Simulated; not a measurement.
**Molecular dynamics of Sc₃TlB**

input.yaml

```yaml
accuracy: low
crystal:
  lattice:
    - [9.568086, 0.0, 0.0]
    - [0.0, 9.568086, 0.0]
    - [0.0, 0.0, 9.568086]
  atoms:
    - { symbol: Sc, position: [0.00038393, 0.27950413, 0.26407471] }
    - { symbol: Sc, position: [0.19404802, -0.00582795, 0.19999917] }
    - { symbol: Sc, position: [0.2332175, 0.25485165, 0.00678086] }
    - { symbol: Tl, position: [-0.02124524, 0.03860324, -0.00062255] }
    - { symbol: B, position: [0.27856172, 0.21864862, 0.2693405] }
    - { symbol: Sc, position: [-0.03736053, 0.24990626, 0.73385957] }
    - { symbol: Sc, position: [0.24312101, 0.00042739, 0.77403277] }
    - { symbol: Sc, position: [0.2487944, 0.16841965, 0.48694135] }
    - { symbol: Tl, position: [0.01657891, -0.02908408, 0.49559367] }
    - { symbol: B, position: [0.20641126, 0.22579503, 0.75067593] }
    - { symbol: Sc, position: [0.02749146, 0.69542037, 0.23618257] }
    - { symbol: Sc, position: [0.28397178, 0.49925099, 0.26033963] }
    - { symbol: Sc, position: [0.26756305, 0.70444758, 0.0090287] }
    - { symbol: Tl, position: [0.00227152, 0.51445729, 0.03419755] }
    - { symbol: B, position: [0.2663115, 0.73905201, 0.23210854] }
    - { symbol: Sc, position: [-0.00710754, 0.74746759, 0.7076572] }
    - { symbol: Sc, position: [0.23952214, 0.50942555, 0.70172729] }
    - { symbol: Sc, position: [0.29241422, 0.78116185, 0.46402133] }
    - { symbol: Tl, position: [0.02731633, 0.47834315, 0.50247302] }
    - { symbol: B, position: [0.25986727, 0.74458347, 0.73916313] }
    - { symbol: Sc, position: [0.52562415, 0.20574757, 0.23921022] }
    - { symbol: Sc, position: [0.79537937, 0.00745865, 0.26857978] }
    - { symbol: Sc, position: [0.75908519, 0.28801811, 0.01852252] }
    - { symbol: Tl, position: [0.46264981, 0.00407292, 0.02392] }
    - { symbol: B, position: [0.76221536, 0.26084633, 0.24900367] }
    - { symbol: Sc, position: [0.48698727, 0.2482851, 0.78519599] }
    - { symbol: Sc, position: [0.79108612, 1.869e-05, 0.69441803] }
    - { symbol: Sc, position: [0.70743757, 0.30104583, 0.50588826] }
    - { symbol: Tl, position: [0.50713867, -0.0070819, 0.48333074] }
    - { symbol: B, position: [0.72675632, 0.28060883, 0.7378109] }
    - { symbol: Sc, position: [0.50361588, 0.74557145, 0.23324134] }
    - { symbol: Sc, position: [0.74384286, 0.50749465, 0.26773874] }
    - { symbol: Sc, position: [0.74047628, 0.77326476, 0.0223614] }
    - { symbol: Tl, position: [0.49416493, 0.4962858, -0.04888159] }
    - { symbol: B, position: [0.75958085, 0.74911747, 0.26042766] }
    - { symbol: Sc, position: [0.50587761, 0.76654237, 0.76337188] }
    - { symbol: Sc, position: [0.7634624, 0.51907249, 0.77920485] }
    - { symbol: Sc, position: [0.73766587, 0.71370915, 0.53662248] }
    - { symbol: Tl, position: [0.49982792, 0.51386331, 0.51741714] }
    - { symbol: B, position: [0.76008901, 0.76600238, 0.79153739] }
basis:
  ecutwfc: 420.0
kpoints:
  mp_grid: { grid: [1, 1, 1] }
hamiltonian:
  xc: pbe
scf:
  occupations: { method: fermi_dirac, width: 0.05 }
  lower_state_search: "off"
md:
  timestep: 1.5
  n_steps: 400
  ensemble: nvt_langevin
  temperature: 1950.0
  initial_velocities: maxwell_boltzmann
  seed: 933672
  friction: 0.01
```

Run as:

```bash
$ dft run input.yaml --threads 4 --pin off --max-ram 10240MiB --backend cpu --events-out ev --progress --plain --runs-dir out
```

It goes on from the last frame of an earlier run, with new velocities.

Output, in part (step lines):

```
md step     0: t =     0.00 fs  T =  1901.3 K  F+E_penalty+E_count = -144063.33868588 eV  E_kin = 9.830223 eV  (9 SCF iters)
md step     1: t =     1.50 fs  T =  1958.8 K  F+E_penalty+E_count = -144063.50647912 eV  E_kin = 10.127547 eV  (8 SCF iters)
md step     2: t =     3.00 fs  T =  1913.5 K  F+E_penalty+E_count = -144063.63084797 eV  E_kin = 9.893667 eV  (8 SCF iters)
md step     3: t =     4.50 fs  T =  1939.2 K  F+E_penalty+E_count = -144063.73265719 eV  E_kin = 10.026688 eV  (8 SCF iters)
md step     4: t =     6.00 fs  T =  2011.7 K  F+E_penalty+E_count = -144063.81542521 eV  E_kin = 10.401177 eV  (8 SCF iters)
md step     5: t =     7.50 fs  T =  2065.3 K  F+E_penalty+E_count = -144063.85587602 eV  E_kin = 10.678557 eV  (6 SCF iters)
md step     6: t =     9.00 fs  T =  2038.1 K  F+E_penalty+E_count = -144063.86366164 eV  E_kin = 10.537829 eV  (6 SCF iters)
md step     7: t =    10.50 fs  T =  2079.4 K  F+E_penalty+E_count = -144063.86017119 eV  E_kin = 10.751503 eV  (6 SCF iters)
[... lines left out ...]
```

The steps, from the saved trajectory:

| time (fs) | T (K) | potential energy less start (eV) |
| --- | --- | --- |
| 0 | 1901 | 0.000 |
| 19.5 | 2095 | -0.051 |
| 39 | 1680 | 0.007 |
| 58.5 | 1750 | 1.054 |
| 78 | 1856 | 1.732 |
| 97.5 | 2307 | 2.114 |
| 117 | 2154 | 4.111 |
| 136.5 | 2027 | 4.986 |
| 156 | 2295 | 2.298 |
| 175.5 | 2305 | 1.198 |
| 195 | 2534 | 1.450 |
| 214.5 | 2481 | 2.128 |
| 234 | 1975 | 4.139 |
| 253.5 | 2167 | 4.354 |
| 273 | 1876 | 3.839 |
| 292.5 | 2040 | 3.636 |
| 312 | 2043 | 3.365 |
| 331.5 | 2052 | 2.287 |
| 351 | 1910 | 3.219 |
| 370.5 | 2488 | 1.732 |
| 390 | 2364 | 2.870 |
| 409.5 | 2687 | 3.327 |
| 429 | 2516 | 5.100 |
| 448.5 | 2647 | 3.637 |
| 468 | 2407 | 2.807 |
| 487.5 | 2240 | 3.943 |
| 507 | 2201 | 5.032 |
| 526.5 | 1971 | 5.766 |
| 546 | 1930 | 5.200 |
| 565.5 | 2233 | 4.792 |
| 585 | 2129 | 4.227 |

All steps were run. The mean temperature of the second half is 17 % above the set value. A run of 0.6 ps of so small a system gives no equilibrium averages. Limits of this set-up: coarse k mesh, low accuracy level.

Mean squared displacements from the first frame to the last, about the centre of mass: Sc 0.51 Å², Tl 0.65 Å², B 0.19 Å².

Last frame:

```xyz
40
Lattice="9.5681 0.0000 0.0000 0.0000 9.5681 0.0000 0.0000 0.0000 9.5681" Properties=species:S:1:pos:R:3
Sc -0.225 2.287 2.959
Sc 2.371 0.077 2.372
Sc 1.412 2.134 0.075
Tl -0.490 -0.376 -0.079
B 2.530 2.476 2.761
Sc -0.114 2.259 6.635
Sc 2.025 -0.006 7.712
Sc 2.506 2.162 5.019
Tl 0.050 -0.342 5.257
B 2.570 2.152 7.446
Sc -0.170 7.586 2.951
Sc 2.269 4.983 3.009
Sc 2.302 7.390 0.059
Tl 0.522 4.715 0.118
B 2.574 7.367 2.535
Sc 0.177 6.870 7.450
Sc 2.806 4.416 7.506
Sc 2.210 7.710 4.900
Tl -0.136 4.900 4.614
B 2.485 6.981 7.376
Sc 4.373 2.295 1.723
Sc 6.602 -0.525 2.971
Sc 7.148 2.097 0.369
Tl 5.187 -0.633 -0.465
B 7.076 2.369 2.738
Sc 4.882 2.081 7.856
Sc 7.105 0.047 7.041
Sc 6.439 2.463 5.185
Tl 4.420 0.223 5.801
B 7.149 2.182 7.493
Sc 4.713 7.045 2.700
Sc 7.079 4.609 2.903
Sc 7.552 6.462 0.427
Tl 4.875 4.457 0.299
B 7.380 6.908 2.629
Sc 4.615 6.509 7.335
Sc 7.440 4.506 7.440
Sc 7.692 7.176 5.238
Tl 4.497 4.892 4.729
B 7.288 6.913 7.395
```

Time of the run: 15 min on 4 threads of Intel(R) Xeon(R) Platinum 8488C (Sapphire Rapids) (shared host), peak memory 1.2 GiB.
